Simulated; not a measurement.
# YGe2Rh2: relaxation and properties

The task, for YGe2Rh2: relax cell and atoms, see whether it has a gap, which orbitals make up the states near it and how charge is shared and compare with the cell as listed.

Method: DFT PBE, scalar-relativistic, plane waves, PAW.

## 1. The structure to begin with

It takes space group I4/mmm (No. 139, tetragonal). The conventional cell has a = 4.103 Å, b = 4.103 Å, c = 10.207 Å, α = 90.00°, β = 90.00°, γ = 90.00°. Around Y (site symmetry 4/mmm) lie 8 Ge at 3.16 Å and 8 Rh at 3.27 Å. Ge (site symmetry 4mm) is surrounded by 4 Rh at 2.43 Å and 1 Ge at 2.49 Å. Around Rh (site symmetry -4m2) lie 4 Ge at 2.43 Å.

Coordinates:

```
Y Ge Rh
1.0
    -2.05150    2.05150    5.10350
     2.05150   -2.05150    5.10350
     2.05150    2.05150   -5.10350
Y Ge Rh
1 2 2
Direct
  0.00000 0.00000 0.00000
  0.37800 0.37800 0.00000
  0.62200 0.62200 0.00000
  0.75000 0.25000 0.50000
  0.25000 0.75000 0.50000
```

Source of the structure: the Crystallography Open Database.

## 2. Probe: one point at the start

input.yaml

```yaml
crystal:
  lattice:
    - [-2.0515, 2.0515, 5.1035]
    - [2.0515, -2.0515, 5.1035]
    - [2.0515, 2.0515, -5.1035]
  atoms:
    - { symbol: "Y", position: [0.0, 0.0, 0.0] }
    - { symbol: Ge, position: [0.378, 0.378, 0.0] }
    - { symbol: Ge, position: [0.622, 0.622, 0.0] }
    - { symbol: Rh, position: [0.75, 0.25, 0.5] }
    - { symbol: Rh, position: [0.25, 0.75, 0.5] }
basis:
  ecutwfc: 420
kpoints:
  mp_grid: { grid: [6, 6, 6] }
hamiltonian:
  xc: pbe
scf:
  occupations: { method: gaussian, width: 0.1 }
output:
  forces: true
  stress: true
  eigenvalues: true
```

Started as:

```console
dft run input.yaml --threads 2 --pin off --max-ram 5120MiB --backend cpu --events-out ev --progress --plain --runs-dir out
```

The program printed, shortened:

```text
Warning: RAYON_NUM_THREADS=2 ignored (pool sized by the plan → 2); use --threads N
[...]
Pseudopotentials: kind: paw
Pseudopotential: Y, paw, valence charge 11, recommended cutoff 420 eV (normal), Y.paw
Pseudopotential: Ge, paw, valence charge 14, recommended cutoff 420 eV (normal), Ge.paw
Pseudopotential: Rh, paw, valence charge 17, recommended cutoff 420 eV (normal), Rh.paw
Functional definition: PBE
[...]
Crystal: 5 atoms, lattice volume = 85.915 Å³
Basis set: ecut = 420 eV, 1677 PW (Γ), FFT grids on a1+a3, a2+a3, a3, exchange–correlation on 60×60×80 points (8 copies of the dense FFT grid, shifted against one another)
Bands: 44, of which v1, the nominal top of the filled ones, is band 37 counted from 1 (36 counted from 0)
[...]
SCF converged after 7 iterations
Free energy (F): -25248.823203 eV
[...]
E sigma→0 (E₀):  -25248.818315 eV
Entropy (-TS):   -0.009777 eV (-1.955 meV/atom)
Fermi energy:    15.939780 eV
[...]
--- Forces (eV/Å), atoms counted from 1 ---
  atom   1  Y      0.00000000     0.00000000    -0.00000000
  atom   2  Ge     0.00000000    -0.00000000     0.21034410
  atom   3  Ge    -0.00000000     0.00000000    -0.21034410
  atom   4  Rh    -0.00000000     0.00000000     0.00000000
  atom   5  Rh     0.00000000     0.00000000     0.00000000
[...]
--- Stress (GPa, compression-positive) ---
        5.024289      -0.000000       0.000000
       -0.000000       5.024289       0.000000
       -0.000000      -0.000000       5.247771
  P = ⅓ Tr σ = 5.0988 GPa (50.988 kbar)
--- Band table (eV; the first three rows and the last of 30) ---
[...]
```

It took 7.8 s on 2 threads of an x86-64 CPU, shared host; peak memory 0.46 GiB.

The probe gives pressure 5.1 GPa, largest force 0.21 eV/Å, gap on this mesh none (metal). The gap decides the next run's mesh: 12×12×12 points.

[end of part 1 of 3]
